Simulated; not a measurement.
# O on a Si(100) slab cut from the P6_3/mmc phase: a line through an energy map, part 3 of 4

Aim: follow the energy of O on a Si(100) slab cut from the P6_3/mmc phase (8 atoms of substrate and one adsorbate in a 1 × 1 cell) along one coordinate, position of O9 along the second surface vector, from above Si7, with the other held at position of O9 along the first surface vector, from above Si7 = 0.500.

DFT PBE+D3(BJ), scalar-relativistic, plane waves, PAW.

### 6 The run at (3/6, 3/6) of the map's two axes

Input file input.yaml:

```yaml
crystal:
  lattice:
    - [3.8155170162, 0.0, 0.0]
    - [0.0, 6.3129357571, 0.0]
    - [0.0, 0.0, 21.2318711493]
  atoms:
    - { symbol: Si, position: [0.0, 0.9369021391, 0.188396019] }
    - { symbol: Si, position: [0.0, 0.5630978609, 0.188396019] }
    - { symbol: Si, position: [0.5, 0.4369021391, 0.240272977] }
    - { symbol: Si, position: [0.5, 0.0630978609, 0.240272977] }
    - { symbol: Si, position: [0.5, 0.9332664458, 0.3446595289] }
    - { symbol: Si, position: [0.5, 0.5667335542, 0.3446595289] }
    - { symbol: Si, position: [0.0, 0.4266292824, 0.3877129383] }
    - { symbol: Si, position: [0.0, 0.0733707176, 0.3877129383] }
    - { symbol: O, position: [0.5, 0.9266292824, 0.5290099526], spin: 2.0 }
basis:
  ecutwfc: 420
kpoints:
  mp_grid: { grid: [7, 4, 1] }
hamiltonian:
  xc: pbe
  pseudopotentials: { kind: paw, paw: { folder: soft_1 } }
  dispersion: d3bj
scf:
  occupations: { method: gaussian, width: 0.05 }
output:
  forces: true
  eigenvalues: true
  populations: true
magnetization:
  spin_polarized: true
efield:
  axis: 3
  dipole_correction: true
  ramp_width: 0.04
```

Launch:

```
dft run input.yaml --threads 1 --pin off --max-ram 3072MiB --backend cpu --events-out ev --progress --plain --runs-dir out
```

Output:

```text
Warning: RAYON_NUM_THREADS=1 ignored (pool sized by the plan → 1); use --threads N
Engine: dft, x86_64-unknown-linux-gnu
Pseudopotentials: kind: paw
Pseudopotential: Si, paw, valence charge 4, recommended cutoff 420 eV (normal), <dir>
Pseudopotential: O, paw, valence charge 6, recommended cutoff 420 eV (normal), <dir>
Functional definition: PBE
  parameter kappa = 0.804
  parameter beta = 0.06672455060314922
  exchange = pbe_x(kappa = kappa, mu = beta*pi^2/3)
  correlation = pbe_c(beta = beta)
Crystal: 9 atoms, lattice volume = 511.414 Å³
Basis set: ecut = 420 eV, 10035 PW (Γ), exchange–correlation on 54×90×288 points (8 copies of the dense FFT grid, shifted against one another)
Bands: 29, of which v1, the nominal top of the filled ones, is band 19 counted from 1 (18 counted from 0)
Symmetry: 2 space group operations
k-points: 12 of 28 (time reversal used)
Non-local potential: Si, projectors of the file, l = 0: 2, l = 1: 2, l = 2: 1
Non-local potential: O, projectors of the file, l = 0: 2, l = 1: 2, l = 2: 1
PAW form: soft (Blöchl's): semilocal exchange-correlation on the pseudo side does not see the compensation charge
PAW one-centre angular grid: Si, 110 points (default); XC on 64 Gauss nodes
PAW one-centre angular grid: O, 110 points (default); XC on 64 Gauss nodes
Starting moments: Σ|m| = 2 μB on 1 of 9 sites
Initial wavefunctions: pseudopotential atomic-orbital guess
Functional: x = pbe(κ = 0.804, μ = 0.2195149727645171), c = pbe(β = 0.06672455060314922)
SCF iter   1: F=—  HF=-5649.065601 eV  |F-HF|=—  |Δ(HF+E_count)|=         —  Δρ=5.26e-2 (↑1.37e-2 ↓5.26e-2)  dr2=5.21e1  dr2_m=2.83e0  M=0.082 μB ∫|m|=0.393 μB  β_m=0.30  ethr=3.10e-3  p=-0.000 e·Å  D=-2.48e-8 V/Å  ΔV_dip=0.00 eV  dr2_dipole=1.97e1  V_vac-E_F(+/−)=6.92/6.92 eV  ⟨swp⟩=12.3  Hψ=5451  notcnv=0  defer=12
efield: sawtooth ramp at fractional position 0.8387 (placed from the atoms, in the widest stretch of the axis that holds none; the zero of the levels goes with the place), width 0.0400; the density the first Hamiltonian is built on has a dipole p = -0.000 e·Å; the dipole correction subtracts the counter field D = -2.48e-8 V/Å, which shifts the + side's vacuum level by +0.00 eV against the − side's; the planar-averaged density in the ramp window peaks in size at 6.0e-8 e/Å³
preconditioner: auto → Resta (q_TF=auto, 1.769 Å⁻¹)  ε∞=2.8  [insulator: Δε(μ)=0.049 eV  Ē_g=7.275 eV  σ=0.050 eV  W_gap=0.51  n_scr=38 (ndim 8)  ℏωp=9.9 eV  f_vac=0.535  D(μ)=4.69/eV (n_scr^D=18)  ε∞_Penn≈2.8  vacuum switching on, ρ_ref=3.8e-3 e/Å³]
spin=Collinear: Resta preconditioning applied to the charge; magnetization (m = ρ↑ − ρ↓) channel mixes plain (no charge-response kernel on spin).
SCF iter   2: F=—  HF=-5682.084274 eV  |F-HF|=—  |Δ(HF+E_count)|=    3.30e1  Δρ=8.71e-2 (↑8.71e-2 ↓4.70e-2)  dr2=4.77e2  dr2_m=2.04e0  M=0.007 μB ∫|m|=0.049 μB  β_m=0.30  ethr=3.10e-3  p=-1.354 e·Å  D=-4.79e-1 V/Å  ΔV_dip=10.17 eV  dr2_dipole=2.15e2  V_vac-E_F(+/−)=12.18/2.00 eV  ⟨swp⟩=7.7  Hψ=2286  notcnv=0  defer=92  κ⁻¹=1.0e0(r=1)
preconditioner: auto → LDOS  [metal: Δε(μ)=0.055 eV  Ē_g=8.240 eV  σ=0.050 eV  W_gap=0.49  n_scr=38 (ndim 8)  ℏωp=10.1 eV  f_vac=0.538  D(μ)=5.89/eV (n_scr^D=22)]
spin=Collinear: LDOS preconditioning applied to the charge; magnetization (m = ρ↑ − ρ↓) channel mixes plain (no charge-response kernel on spin).
SCF iter   3: F=—  HF=-5650.678296 eV  |F-HF|=—  |Δ(HF+E_count)|=    3.14e1  Δρ=4.61e-2 (↑3.66e-2 ↓4.61e-2)  dr2=1.31e2  dr2_m=1.79e-1  M=1.660 μB ∫|m|=1.677 μB  β_m=1.00  ethr=3.10e-3  p=-0.503 e·Å  D=-1.78e-1 V/Å  ΔV_dip=3.78 eV  dr2_dipole=4.90e1  V_vac-E_F(+/−)=8.08/4.30 eV  ⟨swp⟩=4.7  Hψ=1906  notcnv=0  defer=82  κ⁻¹=6.8e-3(r=2)
SCF iter   4: F=—  HF=-5647.045626 eV  |F-HF|=—  |Δ(HF+E_count)|=    3.63e0  Δρ=1.91e-2 (↑9.91e-3 ↓1.91e-2)  dr2=6.65e0  dr2_m=1.64e-1  M=1.188 μB ∫|m|=1.248 μB  β_m=0.30  ethr=3.10e-3  p=-0.203 e·Å  D=-7.19e-2 V/Å  ΔV_dip=1.53 eV  dr2_dipole=1.71e0  V_vac-E_F(+/−)=7.40/5.87 eV  ⟨swp⟩=3.7  Hψ=1683  notcnv=0  defer=71  κ⁻¹=3.4e-4(r=3)
SCF iter   5: F=—  HF=-5646.850926 eV  |F-HF|=—  |Δ(HF+E_count)|=   1.95e-1  Δρ=1.68e-2 (↑8.37e-3 ↓1.68e-2)  dr2=8.67e0  dr2_m=1.18e-1  M=1.106 μB ∫|m|=1.168 μB  β_m=0.30  ethr=3.10e-3  p=-0.218 e·Å  D=-7.73e-2 V/Å  ΔV_dip=1.64 eV  dr2_dipole=3.30e0  V_vac-E_F(+/−)=7.31/5.67 eV  ⟨swp⟩=1.7  Hψ=903  notcnv=0  defer=65  κ⁻¹=1.2e-4(r=4)
SCF iter   6: F=—  HF=-5646.876904 eV  |F-HF|=—  |Δ(HF+E_count)|=   2.60e-2  Δρ=3.69e-2 (↑6.83e-3 ↓3.69e-2)  dr2=1.67e1  dr2_m=2.13e0  M=2.692 μB ∫|m|=2.855 μB  β_m=1.00  ethr=3.10e-3  p=-0.360 e·Å  D=-1.27e-1 V/Å  ΔV_dip=2.71 eV  dr2_dipole=5.71e0  V_vac-E_F(+/−)=7.30/4.60 eV  ⟨swp⟩=2.1  Hψ=859  notcnv=0  defer=67  κ⁻¹=1.4e-5(r=5)
SCF iter   7: F=—  HF=-5646.879794 eV  |F-HF|=—  |Δ(HF+E_count)|=   2.89e-3  Δρ=1.89e-2 (↑1.24e-2 ↓1.89e-2)  dr2=1.75e1  dr2_m=5.60e-2  M=2.750 μB ∫|m|=3.034 μB  β_m=1.00  ethr=3.10e-3  p=-0.306 e·Å  D=-1.08e-1 V/Å  ΔV_dip=2.30 eV  dr2_dipole=5.96e0  V_vac-E_F(+/−)=6.84/4.54 eV  ⟨swp⟩=2.1  Hψ=1357  notcnv=0  defer=67  κ⁻¹=1.3e-5(r=6)
SCF iter   8: F=—  HF=-5646.760501 eV  |F-HF|=—  |Δ(HF+E_count)|=   1.19e-1  Δρ=1.48e-2 (↑1.44e-2 ↓1.48e-2)  dr2=1.55e1  dr2_m=8.35e-4  M=2.683 μB ∫|m|=3.021 μB  β_m=1.20  ethr=3.10e-3  p=-0.277 e·Å  D=-9.80e-2 V/Å  ΔV_dip=2.08 eV  dr2_dipole=5.36e0  V_vac-E_F(+/−)=6.62/4.54 eV  ⟨swp⟩=1.5  Hψ=782  notcnv=0  defer=67
Mixer restart at iter 8: flushing history
spin-set hold released at iteration 8 (site moments contracting): the magnetisation degrees of freedom join the quasi-Newton model from the next iteration; the mixer history was flushed
SCF iter   9: F=—  HF=-5646.271802 eV  |F-HF|=—  |Δ(HF+E_count)|=   4.89e-1  Δρ=1.59e-2 (↑1.19e-2 ↓1.59e-2)  dr2=1.84e-1  dr2_m=8.32e-1  M=1.688 μB ∫|m|=1.999 μB  β_m=0.31  ethr=3.10e-3  p=-0.212 e·Å  D=-7.51e-2 V/Å  ΔV_dip=1.60 eV  dr2_dipole=3.27e-2  V_vac-E_F(+/−)=6.46/4.86 eV  ⟨swp⟩=2.0  Hψ=705  notcnv=0  defer=67
density mixer auto → msr1: a metal under ldos (density of states about μ 1.03 of a free-electron gas's, 38 screened modes)
[... 20 lines left out ...]
SCF iter  30: F=—  HF=-5646.855162 eV  |F-HF|=—  |Δ(HF+E_count)|=   3.35e-5  Δρ=7.21e-5 (↑2.35e-5 ↓7.21e-5)  dr2=1.71e-5  dr2_m=6.95e-6  M=1.605 μB ∫|m|=2.017 μB  β_m=0.30  ethr=1.22e-8  p=-0.299 e·Å  D=-1.06e-1 V/Å  ΔV_dip=2.24 eV  dr2_dipole=1.95e-6  V_vac-E_F(+/−)=6.94/4.70 eV  ⟨swp⟩=3.0  Hψ=1510  notcnv=0  defer=76
SCF iter  31: F=—  HF=-5646.855167 eV  |F-HF|=—  |Δ(HF+E_count)|=   5.39e-6  Δρ=6.47e-5 (↑3.47e-5 ↓6.47e-5)  dr2=1.53e-5  dr2_m=6.84e-6  M=1.603 μB ∫|m|=2.027 μB  β_m=0.60  ethr=1.22e-8  p=-0.299 e·Å  D=-1.06e-1 V/Å  ΔV_dip=2.24 eV  dr2_dipole=4.26e-7  V_vac-E_F(+/−)=6.94/4.70 eV  ⟨swp⟩=3.1  Hψ=1533  notcnv=0  defer=76
SCF iter  32: F=—  HF=-5646.855116 eV  |F-HF|=—  |Δ(HF+E_count)|=   5.15e-5  Δρ=7.34e-5 (↑3.60e-5 ↓7.34e-5)  dr2=3.50e-5  dr2_m=1.18e-5  M=1.585 μB ∫|m|=2.064 μB  β_m=1.00  ethr=1.22e-8  p=-0.299 e·Å  D=-1.06e-1 V/Å  ΔV_dip=2.25 eV  dr2_dipole=1.34e-5  V_vac-E_F(+/−)=6.94/4.70 eV  ⟨swp⟩=4.1  Hψ=1728  notcnv=0  defer=76  recentre
SCF iter  33: F=—  HF=-5646.855195 eV  |F-HF|=—  |Δ(HF+E_count)|=   7.94e-5  Δρ=6.18e-5 (↑2.88e-5 ↓6.18e-5)  dr2=1.54e-5  dr2_m=6.80e-6  M=1.604 μB ∫|m|=2.025 μB  β_m=1.00  ethr=1.22e-8  p=-0.299 e·Å  D=-1.06e-1 V/Å  ΔV_dip=2.24 eV  dr2_dipole=2.84e-6  V_vac-E_F(+/−)=6.94/4.70 eV  ⟨swp⟩=4.5  Hψ=1820  notcnv=0  defer=76
SCF iter  34: F=—  HF=-5646.855215 eV  |F-HF|=—  |Δ(HF+E_count)|=   2.04e-5  Δρ=4.23e-5 (↑2.01e-5 ↓4.23e-5)  dr2=3.51e-6  dr2_m=3.53e-6  M=1.599 μB ∫|m|=2.024 μB  β_m=0.51  ethr=1.22e-8  p=-0.299 e·Å  D=-1.06e-1 V/Å  ΔV_dip=2.24 eV  dr2_dipole=5.10e-8  V_vac-E_F(+/−)=6.94/4.70 eV  ⟨swp⟩=3.0  Hψ=1507  notcnv=0  defer=76
SCF iter  35: F=—  HF=-5646.855237 eV  |F-HF|=—  |Δ(HF+E_count)|=   2.19e-5  Δρ=1.23e-5 (↑1.05e-5 ↓1.23e-5)  dr2=3.51e-7  dr2_m=5.46e-7  M=1.596 μB ∫|m|=2.018 μB  β_m=0.83  ethr=9.24e-9  p=-0.299 e·Å  D=-1.06e-1 V/Å  ΔV_dip=2.24 eV  dr2_dipole=2.19e-8  V_vac-E_F(+/−)=6.94/4.70 eV  ⟨swp⟩=3.1  Hψ=1538  notcnv=0  defer=76
SCF iter  36: F=—  HF=-5646.855245 eV  |F-HF|=—  |Δ(HF+E_count)|=   7.79e-6  Δρ=5.89e-6 (↑5.27e-6 ↓5.89e-6)  dr2=6.10e-7  dr2_m=1.14e-7  M=1.596 μB ∫|m|=2.011 μB  β_m=0.80  ethr=9.24e-10  p=-0.299 e·Å  D=-1.06e-1 V/Å  ΔV_dip=2.24 eV  dr2_dipole=4.86e-8  V_vac-E_F(+/−)=6.94/4.70 eV  ⟨swp⟩=4.2  Hψ=1742  notcnv=0  defer=76
SCF iter  37: F=—  HF=-5646.855246 eV  |F-HF|=—  |Δ(HF+E_count)|=   1.29e-6  Δρ=6.52e-6 (↑2.90e-6 ↓6.52e-6)  dr2=4.90e-7  dr2_m=6.73e-8  M=1.597 μB ∫|m|=2.007 μB  β_m=0.75  ethr=9.24e-10  p=-0.299 e·Å  D=-1.06e-1 V/Å  ΔV_dip=2.24 eV  dr2_dipole=1.55e-7  V_vac-E_F(+/−)=6.94/4.70 eV  ⟨swp⟩=3.1  Hψ=1475  notcnv=0  defer=79
SCF iter  38: F=—  HF=-5646.855247 eV  |F-HF|=—  |Δ(HF+E_count)|=   4.07e-7  Δρ=3.40e-6 (↑1.20e-6 ↓3.40e-6)  dr2=4.72e-8  dr2_m=1.92e-8  M=1.597 μB ∫|m|=2.006 μB  β_m=0.72  ethr=2.63e-10  p=-0.299 e·Å  D=-1.06e-1 V/Å  ΔV_dip=2.24 eV  dr2_dipole=2.38e-9  V_vac-E_F(+/−)=6.94/4.70 eV  ⟨swp⟩=17.2  Hψ=5531  notcnv=0
SCF iter  39: F=-5646.855247 eV  HF=-5646.855247 eV  |F-HF|=1.44e-8  |Δ(HF+E_count)|=   4.36e-8  Δρ=1.76e-6 (↑7.33e-7 ↓1.76e-6)  dr2=2.28e-8  dr2_m=5.88e-9  M=1.597 μB ∫|m|=2.005 μB  ethr=1.24e-10  p=-0.299 e·Å  D=-1.06e-1 V/Å  ΔV_dip=2.24 eV  dr2_dipole=5.26e-9  V_vac-E_F(+/−)=6.94/4.70 eV  ⟨swp⟩=5.5  Hψ=2401  notcnv=0
SCF 1 converged in 39 iterations: F = -5646.855247 eV  dr2 = 2.28e-8
SCF converged after 39 iterations
Magnetization: 1.5969 μB (19.7985 up, 18.2015 down)
Absolute magnetization: 2.0060 μB (∫|ρ↑−ρ↓|, with the PAW one-centre terms)
Spin contamination: 0.2094 ħ² per cell (⟨S²⟩ above its minimum at these occupations)
Per-site moments (μB) at R_I (Å): [(-0.034059603968087444, 0.9662894392582477), (0.0025437929484975635, 0.9662894392582477), (-0.00227168883949022, 0.9662894392582477), (-0.005307636571573669, 0.9662894392582477), (-0.005655080841420995, 0.9458234923736633), (-0.0009681924434469167, 0.9458234923736633), (-0.006164293496173391, 0.9199156829064458), (-0.004372323067009557, 0.9199156829064458), (1.7520013063180155, 1.5154928061954376)]
Free energy (F): -5646.855247 eV
Harris-Foulkes:  -5646.855247 eV  (|F-HF|=1.44e-8)
Internal energy: -5646.850419 eV  (E = F + TS)
E sigma→0 (E₀):  -5646.852833 eV
Entropy (-TS):   -0.004828 eV (-0.536 meV/atom)
Fermi energy:    -1.910420 eV
Dipole field:    D = -0.105583 V/Å  (p = -0.298404 e·Å, saw-weighted, corrected)
Work function:   Φ+ = 6.9404 eV   Φ− = 4.6986 eV
Levels:          The Fermi level and band energies are counted from a zero that moves with the ramp; work functions are not
--- Per-component energies (eV) ---
  E_band       = -267.940561
  E_kinetic    = 477.726353
  E_local      = -7786.352470  (includes V_loc(G=0)·N_el)
  E_nonlocal   = 236.557270
  E_hartree    = 3661.087196
  E_xc         = -515.376348
  E_vxc        = -462.242585  (∫ρ·V_xc dr)
  E_paw        = -4252.821109  (= ΣΔE_a)
  E_vpaw       = -53.212596  (= ΣTr[D̂ρ^β])
  E_aug_tail   = 0.001016  (compensation charges beyond the density's cutoff)
  E_efield     = 0.015753  (sawtooth field / dipole correction)
  E_vefield    = -2.587548  (∫n·V_field dr)
  E_ewald      = 2534.459822
  E_disp       = -2.147901  (pairwise vdW)
  E_smearing   = -0.004828  (= −TS)
  E_closure    = 0.000000  (closes the sum)
  Σ components = -5646.855247   (vs F -5646.855247, Δ=0.00e0)
--- Forces (eV/Å), atoms counted from 1 ---
  atom   1  Si     0.00000000    -0.76451283     0.58564831
  atom   2  Si     0.00000000     0.76948365     0.61715010
  atom   3  Si     0.00000000    -0.01333963    -0.63739861
  atom   4  Si     0.00000000     0.00592239    -0.58249921
  atom   5  Si     0.00000000     0.00239123     0.08758454
  atom   6  Si     0.00000000    -0.02531985     0.08708470
  atom   7  Si     0.00000000     0.08648999     0.01520327
  atom   8  Si     0.00000000    -0.13145483     0.22580189
  atom   9  O      0.00000000     0.07034141    -0.39855930
  max |Σ_I F_I| component: 1.57e-5 eV/Å
--- Band table (eV; the first three rows and the last of 24) ---
  k-point 0 ↑: bands = ["-19.6049", "-13.5745", "-12.2599", "-11.2054", "-9.8099", "-9.1631", "-8.7488", "-6.1793", "-5.7031", "-5.4576", "-4.8199", "-4.5690", "-4.3575", "-3.6907", "-3.5888", "-3.0457", "-2.9444", "-2.7585", "-2.0220", "-1.7245", "-1.5397", "-0.6557", "-0.1936", "0.3386", "1.1659", "1.1711", "1.2152", "1.3588", "1.5386"]
  k-point 1 ↑: bands = ["-19.6048", "-13.3722", "-12.0662", "-11.8737", "-10.6028", "-8.3432", "-7.8383", "-6.3683", "-5.6112", "-5.4564", "-4.8178", "-4.4051", "-4.0373", "-3.9248", "-3.5917", "-3.4300", "-3.3001", "-2.8936", "-2.3672", "-1.9977", "-1.4647", "-0.4983", "-0.2587", "-0.1293", "0.4861", "1.0443", "1.2917", "1.6664", "2.0803"]
  k-point 2 ↑: bands = ["-19.6048", "-12.8211", "-12.7346", "-11.5433", "-11.4351", "-7.4819", "-7.3577", "-5.9480", "-5.9247", "-5.4664", "-4.8166", "-4.2640", "-4.2097", "-3.9787", "-3.8926", "-3.6838", "-2.9992", "-2.9589", "-2.9510", "-2.7723", "-1.1169", "-0.7190", "0.0026", "0.1474", "0.3313", "0.6217", "1.2495", "1.3693", "2.5658"]
  k-point 11 ↓: bands = ["-16.5171", "-11.4051", "-11.3617", "-10.5982", "-10.2208", "-8.9374", "-8.9322", "-8.2066", "-8.2040", "-4.9470", "-4.8482", "-4.3705", "-4.3480", "-4.0583", "-3.9762", "-2.8073", "-2.4374", "-2.4121", "-2.0871", "-1.6976", "-1.3742", "-1.3679", "-0.1552", "-0.0297", "0.4550", "0.5457", "1.4229", "1.5092", "2.8159"]
--- Löwdin populations: 9 sites ---
  site symbol       q [e]    m [muB]
     0     Si      3.9811    -0.1089
     1     Si      3.9761     0.0147
     2     Si      3.9269    -0.0072
     3     Si      3.9294    -0.0071
     4     Si      3.9104    -0.0107
     5     Si      3.9168    -0.0021
     6     Si      3.9020    -0.0238
     7     Si      3.8476    -0.0345
     8      O      6.1775     1.7819
  spilling = 0.011370 (of n_electrons = 38.000000)
```

Wall time 53 s (1 thread of Intel Xeon 6975P-C (Granite Rapids), shared host); peak memory 0.73 GiB.

From the log: work function 6.94 eV (top face), 4.70 eV (bottom face); dipole along +c -0.298 e·Å per cell.

### 7 Grid point (3/6, 4/6) of the map's two axes

input.yaml: that of step 6 with these lines changed.

```diff
@@ -14,3 +14,3 @@
     - { symbol: Si, position: [0.0, 0.0733707176, 0.3877129383] }
-    - { symbol: O, position: [0.5, 0.9266292824, 0.5290099526], spin: 2.0 }
+    - { symbol: O, position: [0.5, 1.093295949, 0.5290099526], spin: 2.0 }
 basis:
```

Launch:

```
dft run input.yaml --threads 1 --pin off --max-ram 3072MiB --backend cpu --events-out ev --progress --plain --runs-dir out
```

Output:

```text
[... 66 lines left out ...]
SCF 1 converged in 37 iterations: F = -5646.893910 eV  dr2 = 9.33e-9
at 4 of the mixer's solves, the last at iteration 26, it left a direction of its history that read negative out of its fit and stepped the other way along it
SCF converged after 37 iterations
Magnetization: 1.6135 μB (19.8067 up, 18.1933 down)
Absolute magnetization: 1.9943 μB (∫|ρ↑−ρ↓|, with the PAW one-centre terms)
Spin contamination: 0.2162 ħ² per cell (⟨S²⟩ above its minimum at these occupations)
Per-site moments (μB) at R_I (Å): [(-0.036479253214633314, 0.9662894392582477), (0.004520635487975899, 0.9662894392582477), (-0.0018767666277155943, 0.9662894392582477), (-0.005190585870415612, 0.9662894392582477), (-0.005338418466004891, 0.9458234923736633), (-0.0005975154860732256, 0.9458234923736633), (-0.0014319102347945852, 0.9199156829064458), (-0.000740835222080011, 0.9199156829064458), (1.7384695857223225, 1.4674431579039227)]
Free energy (F): -5646.893910 eV
Harris-Foulkes:  -5646.893910 eV  (|F-HF|=1.35e-8)
Internal energy: -5646.889549 eV  (E = F + TS)
E sigma→0 (E₀):  -5646.891729 eV
Entropy (-TS):   -0.004361 eV (-0.485 meV/atom)
Fermi energy:    -1.898476 eV
Dipole field:    D = -0.104253 V/Å  (p = -0.294646 e·Å, saw-weighted, corrected)
Work function:   Φ+ = 6.9106 eV   Φ− = 4.6971 eV
Levels:          The Fermi level and band energies are counted from a zero that moves with the ramp; work functions are not
--- Per-component energies (eV) ---
  E_band       = -268.103077
  E_kinetic    = 477.712291
  E_local      = -7795.606686  (includes V_loc(G=0)·N_el)
  E_nonlocal   = 236.554755
  E_hartree    = 3665.623703
  E_xc         = -515.410077
  E_vxc        = -462.286816  (∫ρ·V_xc dr)
  E_paw        = -4252.787058  (= ΣΔE_a)
  E_vpaw       = -53.172625  (= ΣTr[D̂ρ^β])
  E_aug_tail   = 0.001016  (compensation charges beyond the density's cutoff)
  E_efield     = 0.015359  (sawtooth field / dipole correction)
  E_vefield    = -2.555354  (∫n·V_field dr)
  E_ewald      = 2539.157942
  E_disp       = -2.150793  (pairwise vdW)
  E_smearing   = -0.004361  (= −TS)
  E_closure    = -0.000000  (closes the sum)
  Σ components = -5646.893910   (vs F -5646.893910, Δ=0.00e0)
--- Forces (eV/Å), atoms counted from 1 ---
  atom   1  Si     0.00000000    -0.72686375     0.57284150
  atom   2  Si     0.00000000     0.73637959     0.61514453
  atom   3  Si     0.00000000    -0.02423754    -0.62468110
  atom   4  Si     0.00000000     0.01123786    -0.57697255
  atom   5  Si     0.00000000    -0.01783074     0.06917339
  atom   6  Si     0.00000000    -0.01505349     0.06565895
  atom   7  Si     0.00000000     0.06500926     0.02891632
  atom   8  Si     0.00000000    -0.02109557     0.32381639
  atom   9  O      0.00000000    -0.00755160    -0.47386981
  max |Σ_I F_I| component: 2.76e-5 eV/Å
--- Band table (eV; the first three rows and the last of 24) ---
  k-point 0 ↑: bands = ["-19.6114", "-13.5809", "-12.2607", "-11.2131", "-9.8135", "-9.1602", "-8.7492", "-6.1886", "-5.7054", "-5.4608", "-4.8465", "-4.5746", "-4.3506", "-3.6775", "-3.5876", "-3.0908", "-2.9538", "-2.7350", "-2.0219", "-1.7234", "-1.5266", "-0.6697", "-0.1848", "0.3385", "1.1649", "1.1732", "1.2047", "1.3445", "1.5399"]
  k-point 1 ↑: bands = ["-19.6114", "-13.3785", "-12.0667", "-11.8809", "-10.6038", "-8.3433", "-7.8403", "-6.3730", "-5.6139", "-5.4544", "-4.8438", "-4.4114", "-4.0486", "-3.9167", "-3.5938", "-3.4287", "-3.3089", "-2.9068", "-2.3667", "-1.9791", "-1.4615", "-0.5114", "-0.2468", "-0.1538", "0.4933", "1.0293", "1.2960", "1.6725", "2.0624"]
  k-point 2 ↑: bands = ["-19.6113", "-12.8247", "-12.7441", "-11.5416", "-11.4384", "-7.4789", "-7.3647", "-5.9551", "-5.9289", "-5.4458", "-4.8421", "-4.2652", "-4.2097", "-3.9828", "-3.9035", "-3.7356", "-2.9965", "-2.9518", "-2.9350", "-2.7628", "-1.0922", "-0.7419", "-0.0157", "0.1450", "0.3350", "0.6036", "1.2514", "1.3679", "2.5740"]
  k-point 11 ↓: bands = ["-16.5452", "-11.4126", "-11.3617", "-10.5962", "-10.2177", "-8.9441", "-8.9323", "-8.2100", "-8.2011", "-4.9469", "-4.8500", "-4.3758", "-4.3488", "-4.0566", "-3.9757", "-2.8280", "-2.4428", "-2.4137", "-2.1267", "-1.6338", "-1.4260", "-1.3827", "-0.1276", "-0.0434", "0.4357", "0.5494", "1.4149", "1.5376", "2.8057"]
--- Löwdin populations: 9 sites ---
  site symbol       q [e]    m [muB]
     0     Si      3.9829    -0.1170
     1     Si      3.9757     0.0213
     2     Si      3.9274    -0.0070
     3     Si      3.9282    -0.0061
     4     Si      3.9171    -0.0102
     5     Si      3.9213    -0.0019
     6     Si      3.8953    -0.0099
     7     Si      3.8411    -0.0244
     8      O      6.1793     1.7731
  spilling = 0.011357 (of n_electrons = 38.000000)
```

It took 50 s on 1 thread of Intel Xeon 6975P-C (Granite Rapids), shared host; peak memory 0.76 GiB.

This gives work function 6.91 eV (top face), 4.70 eV (bottom face); dipole along +c -0.295 e·Å per cell.

(Part 3 of 4 ends here.)
